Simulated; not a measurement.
# ZnAg: a two-dimensional strain map

Aim: for ZnAg, strain the cell in the xy plane and along z independently.

Method: DFT PBEsol, scalar-relativistic, plane waves, PAW.

### Step 1. The system as given

It takes space group Pm-3m (No. 221, cubic). The conventional cell has a = 3.156 Å, b = 3.156 Å, c = 3.156 Å, α = 90.00°, β = 90.00°, γ = 90.00°. Zn (site symmetry m-3m) is surrounded by 8 Ag at 2.73 Å. Around Ag (site symmetry m-3m) lie 8 Zn at 2.73 Å.

Coordinates:

```
Zn Ag
1.0
     3.15600    0.00000    0.00000
     0.00000    3.15600    0.00000
     0.00000    0.00000    3.15600
Zn Ag
1 1
Direct
  0.50000 0.50000 0.50000
  0.00000 0.00000 0.00000
```

No relaxation comes first: the listed cell is the starting point.

### Step 2. Zero of energy

The reference gives a free energy of -10803.2716 eV, pressure -3.86 GPa, largest force 0.000 eV/Å and gap on the mesh none (metal). It was computed beforehand with the settings of the runs below.

### Step 3. Setting up a two-dimensional strain map

The cell is strained by p along both x and y and by q along z, with fractional coordinates fixed.

### Step 4. At p = -0.030, q = -0.030

The input, input.yaml:

```yaml
crystal:
  lattice:
    - [3.06132, 0.0, 0.0]
    - [0.0, 3.06132, 0.0]
    - [0.0, 0.0, 3.06132]
  atoms:
    - { symbol: Zn, position: [0.5, 0.5, 0.5] }
    - { symbol: Ag, position: [0.0, 0.0, 0.0] }
basis:
  ecutwfc: 420
kpoints:
  mp_grid: { grid: [16, 16, 16] }
hamiltonian:
  xc: pbesol
scf:
  occupations: { method: gaussian, width: 0.15 }
output:
  forces: true
  stress: true
  eigenvalues: true
```

Launch:

```
dft run input.yaml --threads 1 --pin off --max-ram 2560MiB --backend cpu --events-out ev --progress --plain --runs-dir out
```

Log, cut to the lines that bear on the results:

```text
Warning: RAYON_NUM_THREADS=1 ignored (pool sized by the plan → 1); use --threads N
[...]
Pseudopotentials: kind: paw
Pseudopotential: Zn, paw, valence charge 12, recommended cutoff 420 eV (normal), Zn.paw
Pseudopotential: Ag, paw, valence charge 19, recommended cutoff 420 eV (normal), Ag.paw
Functional definition: PBEsol
[...]
Crystal: 2 atoms, lattice volume = 28.690 Å³
Basis set: ecut = 420 eV, 587 PW (Γ), exchange–correlation on 48×48×48 points (8 copies of the dense FFT grid, shifted against one another)
Bands: 20, of which v1, the nominal top of the filled ones, is band 16 counted from 1 (15 counted from 0)
Symmetry: 48 space group operations
Space group: Pm-3m (ITA 221), of the structure as read, at distance tolerance 3.1e-5 Å
[...]
SCF converged after 6 iterations
Free energy (F): -10803.251769 eV
[...]
E sigma→0 (E₀):  -10803.248659 eV
Entropy (-TS):   -0.006219 eV (-3.109 meV/atom)
Fermi energy:    16.758445 eV
[...]
--- Forces (eV/Å), atoms counted from 1 ---
  atom   1  Zn     0.00000000    -0.00000000     0.00000000
  atom   2  Ag    -0.00000000     0.00000000     0.00000000
[...]
--- Stress (GPa, compression-positive) ---
        7.243368       0.000000       0.000000
        0.000000       7.243368       0.000000
        0.000000       0.000000       7.243368
  P = ⅓ Tr σ = 7.2434 GPa (72.434 kbar)
--- Band table (eV; the first three rows and the last of 165) ---
  k-point 0: bands = ["-76.0901", "-39.5638", "-39.5638", "-39.5638", "6.5034", "8.4495", "8.4495", "9.2441", "9.2441", "9.2441", "11.0163", "11.0163", "12.2940", "12.2940", "12.2940", "22.2442", "22.2442", "22.2442", "28.3005", "28.3920"]
[...]
```

It took 4.5 s on 1 thread of Arm Neoverse V2, shared host; peak memory 0.36 GiB.

### Step 5. Point p = -0.030, q = 0.000

input.yaml: that of step 4 with these lines changed.

```diff
@@ -4,3 +4,3 @@
     - [0.0, 3.06132, 0.0]
-    - [0.0, 0.0, 3.06132]
+    - [0.0, 0.0, 3.156]
   atoms:
```

Launch:

```
dft run input.yaml --threads 1 --pin off --max-ram 2560MiB --backend cpu --events-out ev --progress --plain --runs-dir out
```

Log, cut to the lines that bear on the results:

```text
[...]
SCF converged after 6 iterations
Free energy (F): -10803.279368 eV
[...]
E sigma→0 (E₀):  -10803.276428 eV
Entropy (-TS):   -0.005879 eV (-2.940 meV/atom)
Fermi energy:    16.105799 eV
[...]
--- Forces (eV/Å), atoms counted from 1 ---
  atom   1  Zn     0.00000000    -0.00000000    -0.00000000
  atom   2  Ag    -0.00000000     0.00000000     0.00000000
[...]
--- Stress (GPa, compression-positive) ---
        2.989546      -0.000000      -0.000000
       -0.000000       2.989546      -0.000000
       -0.000000      -0.000000       2.864292
  P = ⅓ Tr σ = 2.9478 GPa (29.478 kbar)
--- Band table (eV; the first three rows and the last of 405) ---
  k-point 0: bands = ["-76.6388", "-40.1204", "-40.1096", "-40.1096", "6.1105", "7.9484", "7.9564", "8.6589", "8.6589", "8.7125", "10.4132", "10.5142", "11.6915", "11.6915", "11.7288", "20.9082", "21.8451", "21.8451", "26.7456", "27.7674"]
[...]
```

Run time: 11 s. Hardware: 1 thread of Arm Neoverse V2, shared host; peak memory 0.47 GiB.

### Step 6. Point p = -0.030, q = 0.030

input.yaml: that of step 5 with these lines changed.

```diff
@@ -4,3 +4,3 @@
     - [0.0, 3.06132, 0.0]
-    - [0.0, 0.0, 3.156]
+    - [0.0, 0.0, 3.25068]
   atoms:
```

Launch:

```
dft run input.yaml --threads 1 --pin off --max-ram 2560MiB --backend cpu --events-out ev --progress --plain --runs-dir out
```

Log, cut to the lines that bear on the results:

```text
[...]
SCF converged after 7 iterations
Free energy (F): -10803.284050 eV
[...]
E sigma→0 (E₀):  -10803.280966 eV
Entropy (-TS):   -0.006168 eV (-3.084 meV/atom)
Fermi energy:    15.508293 eV
[...]
--- Forces (eV/Å), atoms counted from 1 ---
  atom   1  Zn     0.00000000     0.00000000     0.00000000
  atom   2  Ag    -0.00000000     0.00000000     0.00000000
[...]
--- Stress (GPa, compression-positive) ---
       -0.415817       0.000000       0.000000
        0.000000      -0.415817       0.000000
        0.000000       0.000000      -0.956317
  P = ⅓ Tr σ = -0.5960 GPa (-5.960 kbar)
--- Band table (eV; the first three rows and the last of 405) ---
  k-point 0: bands = ["-77.1537", "-40.6428", "-40.6217", "-40.6217", "5.7421", "7.4703", "7.4845", "8.1106", "8.1106", "8.2037", "9.8499", "10.0266", "11.1297", "11.1297", "11.2027", "19.6827", "21.4711", "21.4711", "25.2506", "27.1917"]
[...]
```

It took 15 s on 1 thread of Arm Neoverse V2, shared host; peak memory 0.47 GiB.

### Step 7. p = 0.000, q = -0.030

input.yaml: that of step 6 with these lines changed.

```diff
@@ -2,5 +2,5 @@
   lattice:
-    - [3.06132, 0.0, 0.0]
-    - [0.0, 3.06132, 0.0]
-    - [0.0, 0.0, 3.25068]
+    - [3.156, 0.0, 0.0]
+    - [0.0, 3.156, 0.0]
+    - [0.0, 0.0, 3.06132]
   atoms:
```

Launch:

```
dft run input.yaml --threads 1 --pin off --max-ram 2560MiB --backend cpu --events-out ev --progress --plain --runs-dir out
```

Log, cut to the lines that bear on the results:

```text
[...]
SCF converged after 7 iterations
Free energy (F): -10803.285335 eV
[...]
E sigma→0 (E₀):  -10803.282195 eV
Entropy (-TS):   -0.006280 eV (-3.140 meV/atom)
Fermi energy:    15.461784 eV
[...]
--- Forces (eV/Å), atoms counted from 1 ---
  atom   1  Zn    -0.00000000    -0.00000000    -0.00000000
  atom   2  Ag     0.00000000     0.00000000     0.00000000
[...]
--- Stress (GPa, compression-positive) ---
       -0.765166      -0.000000      -0.000000
       -0.000000      -0.765166      -0.000000
       -0.000000      -0.000000      -0.652962
  P = ⅓ Tr σ = -0.7278 GPa (-7.278 kbar)
--- Band table (eV; the first three rows and the last of 405) ---
  k-point 0: bands = ["-77.1701", "-40.6491", "-40.6491", "-40.6392", "5.7318", "7.4622", "7.4655", "8.0874", "8.1399", "8.1399", "9.8836", "9.9871", "11.1046", "11.1443", "11.1443", "20.5231", "20.5231", "21.4608", "25.9026", "26.4705"]
[...]
```

Run time: 13 s. Hardware: 1 thread of Arm Neoverse V2, shared host; peak memory 0.47 GiB.

### Step 8. Point p = 0.000, q = 0.030

input.yaml: that of step 7 with these lines changed.

```diff
@@ -4,3 +4,3 @@
     - [0.0, 3.156, 0.0]
-    - [0.0, 0.0, 3.06132]
+    - [0.0, 0.0, 3.25068]
   atoms:
```

Launch:

```
dft run input.yaml --threads 1 --pin off --max-ram 2560MiB --backend cpu --events-out ev --progress --plain --runs-dir out
```

Log, cut to the lines that bear on the results:

```text
[...]
SCF converged after 7 iterations
Free energy (F): -10803.241193 eV
[...]
E sigma→0 (E₀):  -10803.238021 eV
Entropy (-TS):   -0.006345 eV (-3.172 meV/atom)
Fermi energy:    14.268965 eV
[...]
--- Forces (eV/Å), atoms counted from 1 ---
  atom   1  Zn     0.00000000    -0.00000000     0.00000000
  atom   2  Ag     0.00000000    -0.00000000     0.00000000
[...]
--- Stress (GPa, compression-positive) ---
       -6.380875       0.000000       0.000000
        0.000000      -6.380875       0.000000
        0.000000       0.000000      -6.393656
  P = ⅓ Tr σ = -6.3851 GPa (-63.851 kbar)
--- Band table (eV; the first three rows and the last of 405) ---
  k-point 0: bands = ["-78.1687", "-41.6525", "-41.6444", "-41.6444", "5.0241", "6.5254", "6.5276", "7.0577", "7.0577", "7.0973", "8.9091", "8.9896", "10.0448", "10.0448", "10.0806", "18.9530", "19.8050", "19.8050", "23.9296", "25.1497"]
[...]
```

It took 13 s on 1 thread of Arm Neoverse V2, shared host; peak memory 0.48 GiB.

### Step 9. At p = 0.030, q = -0.030

input.yaml: that of step 8 with these lines changed.

```diff
@@ -2,5 +2,5 @@
   lattice:
-    - [3.156, 0.0, 0.0]
-    - [0.0, 3.156, 0.0]
-    - [0.0, 0.0, 3.25068]
+    - [3.25068, 0.0, 0.0]
+    - [0.0, 3.25068, 0.0]
+    - [0.0, 0.0, 3.06132]
   atoms:
@@ -20 +20,5 @@
   eigenvalues: true
+  write_density: true
+  write_potential: true
+  elf: true
+  volumetric_format: npy
```

Launch:

```
dft run input.yaml --threads 1 --pin off --max-ram 2560MiB --backend cpu --events-out ev --progress --plain --runs-dir out
```

Log, cut to the lines that bear on the results:

```text
[...]
SCF converged after 7 iterations
Free energy (F): -10803.241675 eV
[...]
E sigma→0 (E₀):  -10803.238998 eV
Entropy (-TS):   -0.005355 eV (-2.677 meV/atom)
Fermi energy:    14.294590 eV
[...]
--- Forces (eV/Å), atoms counted from 1 ---
  atom   1  Zn     0.00000000    -0.00000000    -0.00000000
  atom   2  Ag     0.00000000     0.00000000     0.00000000
[...]
--- Stress (GPa, compression-positive) ---
       -6.426289      -0.000000      -0.000000
       -0.000000      -6.426289      -0.000000
       -0.000000      -0.000000      -5.852937
  P = ⅓ Tr σ = -6.2352 GPa (-62.352 kbar)
--- Band table (eV; the first three rows and the last of 405) ---
  k-point 0: bands = ["-78.1527", "-41.6363", "-41.6363", "-41.6186", "5.0335", "6.5369", "6.5395", "7.0286", "7.1179", "7.1179", "8.8584", "9.0457", "10.0253", "10.1064", "10.1064", "18.9628", "18.9628", "20.7533", "23.6913", "24.7192"]
[...]
```

It took 18 s on 1 thread of Arm Neoverse V2, shared host; peak memory 0.47 GiB.

Density in a lattice plane of the grid's cell (edges 3.25 and 3.06 Å, at 0.000 of the third edge), which holds Ag.

Ten even steps from '0' (0.13 e/Å³) to '9' (21.11 e/Å³):
```
886431000000000000013468
654321000000000000012345
332210000000000000001223
111100000000000000000111
000000000000000000000000
000000000000000000000000
000000000000000000000000
000000000000000000000000
000000000000000000000000
000000000000000000000000
000000000000000000000000
000000000000000000000000
000000000000000000000000
111100000000000000000111
332210000000000000001223
654321000000000000012345
886431000000000000013468
997531000000000000013579
```
Columns run along the first of these edges and rows up along the second, over one cell in 24 and 18 even steps from the bottom left corner. Atoms in the plane (fractional): Ag at (0.00, 0.00).

ELF in the same plane.

Values, 12 rows by 12 columns:
```
0.78 0.70 0.55 0.38 0.21 0.18 0.18 0.18 0.21 0.38 0.55 0.70
0.62 0.57 0.45 0.29 0.20 0.20 0.20 0.20 0.20 0.29 0.45 0.57
0.45 0.40 0.30 0.21 0.20 0.22 0.23 0.22 0.20 0.21 0.30 0.40
0.26 0.24 0.20 0.20 0.22 0.24 0.25 0.24 0.22 0.20 0.20 0.24
0.18 0.18 0.20 0.22 0.24 0.25 0.25 0.25 0.24 0.22 0.20 0.18
0.18 0.19 0.21 0.24 0.26 0.26 0.25 0.26 0.26 0.24 0.21 0.19
0.18 0.18 0.20 0.22 0.24 0.25 0.25 0.25 0.24 0.22 0.20 0.18
0.26 0.24 0.20 0.20 0.22 0.24 0.25 0.24 0.22 0.20 0.20 0.24
0.45 0.40 0.30 0.21 0.20 0.22 0.23 0.22 0.20 0.21 0.30 0.40
0.62 0.57 0.45 0.29 0.20 0.20 0.20 0.20 0.20 0.29 0.45 0.57
0.78 0.70 0.55 0.38 0.21 0.18 0.18 0.18 0.21 0.38 0.55 0.70
0.87 0.77 0.60 0.41 0.23 0.17 0.17 0.17 0.23 0.41 0.60 0.77
```
Columns run along the first of these edges and rows up along the second, over one cell in 12 and 12 even steps from the bottom left corner. Atoms in the plane (fractional): Ag at (0.00, 0.00).

Both are smooth fields of the valence electrons: close to the nuclei they are not physical.

### Step 10. p = 0.030, q = 0.000

input.yaml: that of step 9 with these lines changed.

```diff
@@ -4,3 +4,3 @@
     - [0.0, 3.25068, 0.0]
-    - [0.0, 0.0, 3.06132]
+    - [0.0, 0.0, 3.156]
   atoms:
@@ -20,5 +20 @@
   eigenvalues: true
-  write_density: true
-  write_potential: true
-  elf: true
-  volumetric_format: npy
```

Launch:

```
dft run input.yaml --threads 1 --pin off --max-ram 2560MiB --backend cpu --events-out ev --progress --plain --runs-dir out
```

Log, cut to the lines that bear on the results:

```text
[...]
SCF converged after 7 iterations
Free energy (F): -10803.195952 eV
[...]
E sigma→0 (E₀):  -10803.192691 eV
Entropy (-TS):   -0.006522 eV (-3.261 meV/atom)
Fermi energy:    13.706517 eV
[...]
--- Forces (eV/Å), atoms counted from 1 ---
  atom   1  Zn     0.00000000    -0.00000000    -0.00000000
  atom   2  Ag     0.00000000     0.00000000     0.00000000
[...]
--- Stress (GPa, compression-positive) ---
       -8.467559      -0.000000      -0.000000
       -0.000000      -8.467559      -0.000000
       -0.000000      -0.000000      -8.539122
  P = ⅓ Tr σ = -8.4914 GPa (-84.914 kbar)
--- Band table (eV; the first three rows and the last of 405) ---
  k-point 0: bands = ["-78.6371", "-42.1193", "-42.1193", "-42.1121", "4.6936", "6.0761", "6.0776", "6.5465", "6.5853", "6.5853", "8.4476", "8.5308", "9.5287", "9.5662", "9.5662", "18.6176", "18.6176", "19.4700", "23.0735", "24.1825"]
[...]
```

Wall time 12 s (1 thread of Arm Neoverse V2, shared host); peak memory 0.48 GiB.

### Step 11. At p = 0.030, q = 0.030

input.yaml: that of step 10 with these lines changed.

```diff
@@ -4,3 +4,3 @@
     - [0.0, 3.25068, 0.0]
-    - [0.0, 0.0, 3.156]
+    - [0.0, 0.0, 3.25068]
   atoms:
```

Launch:

```
dft run input.yaml --threads 1 --pin off --max-ram 2560MiB --backend cpu --events-out ev --progress --plain --runs-dir out
```

Log, cut to the lines that bear on the results:

```text
[...]
SCF converged after 7 iterations
Free energy (F): -10803.137066 eV
[...]
E sigma→0 (E₀):  -10803.133686 eV
Entropy (-TS):   -0.006759 eV (-3.379 meV/atom)
Fermi energy:    13.160684 eV
[...]
--- Forces (eV/Å), atoms counted from 1 ---
  atom   1  Zn     0.00000000     0.00000000     0.00000000
  atom   2  Ag    -0.00000000     0.00000000    -0.00000000
[...]
--- Stress (GPa, compression-positive) ---
      -10.236715       0.000000       0.000000
       -0.000000     -10.236715       0.000000
        0.000000       0.000000     -10.236715
  P = ⅓ Tr σ = -10.2367 GPa (-102.367 kbar)
--- Band table (eV; the first three rows and the last of 165) ---
  k-point 0: bands = ["-79.0915", "-42.5730", "-42.5730", "-42.5730", "4.3748", "5.6362", "5.6362", "6.0860", "6.0860", "6.0860", "8.0482", "8.0482", "9.0646", "9.0646", "9.0646", "18.2941", "18.2941", "18.2941", "22.3083", "23.6786"]
[...]
```

Run time: 5.1 s. Hardware: 1 thread of Arm Neoverse V2, shared host; peak memory 0.37 GiB.

### Step 12. Point p = -0.030, q = -0.015

input.yaml: that of step 11 with these lines changed.

```diff
@@ -2,5 +2,5 @@
   lattice:
-    - [3.25068, 0.0, 0.0]
-    - [0.0, 3.25068, 0.0]
-    - [0.0, 0.0, 3.25068]
+    - [3.06132, 0.0, 0.0]
+    - [0.0, 3.06132, 0.0]
+    - [0.0, 0.0, 3.10866]
   atoms:
```

Launch:

```
dft run input.yaml --threads 1 --pin off --max-ram 2560MiB --backend cpu --events-out ev --progress --plain --runs-dir out
```

Log, cut to the lines that bear on the results:

```text
[...]
SCF converged after 6 iterations
Free energy (F): -10803.268567 eV
[...]
E sigma→0 (E₀):  -10803.265391 eV
Entropy (-TS):   -0.006351 eV (-3.176 meV/atom)
Fermi energy:    16.424634 eV
[...]
--- Forces (eV/Å), atoms counted from 1 ---
  atom   1  Zn     0.00000000    -0.00000000     0.00000000
  atom   2  Ag    -0.00000000     0.00000000     0.00000000
[...]
--- Stress (GPa, compression-positive) ---
        5.017258       0.000000       0.000000
        0.000000       5.017258       0.000000
        0.000000       0.000000       4.939902
  P = ⅓ Tr σ = 4.9915 GPa (49.915 kbar)
--- Band table (eV; the first three rows and the last of 405) ---
  k-point 0: bands = ["-76.3689", "-39.8467", "-39.8411", "-39.8411", "6.3038", "8.1960", "8.2002", "8.9466", "8.9466", "8.9754", "10.7096", "10.7634", "11.9873", "11.9873", "12.0063", "21.5617", "22.0414", "22.0414", "27.5302", "28.0553"]
[...]
```

Run time: 11 s. Hardware: 1 thread of Arm Neoverse V2, shared host; peak memory 0.46 GiB.

(Continued in part 2 of 3.)
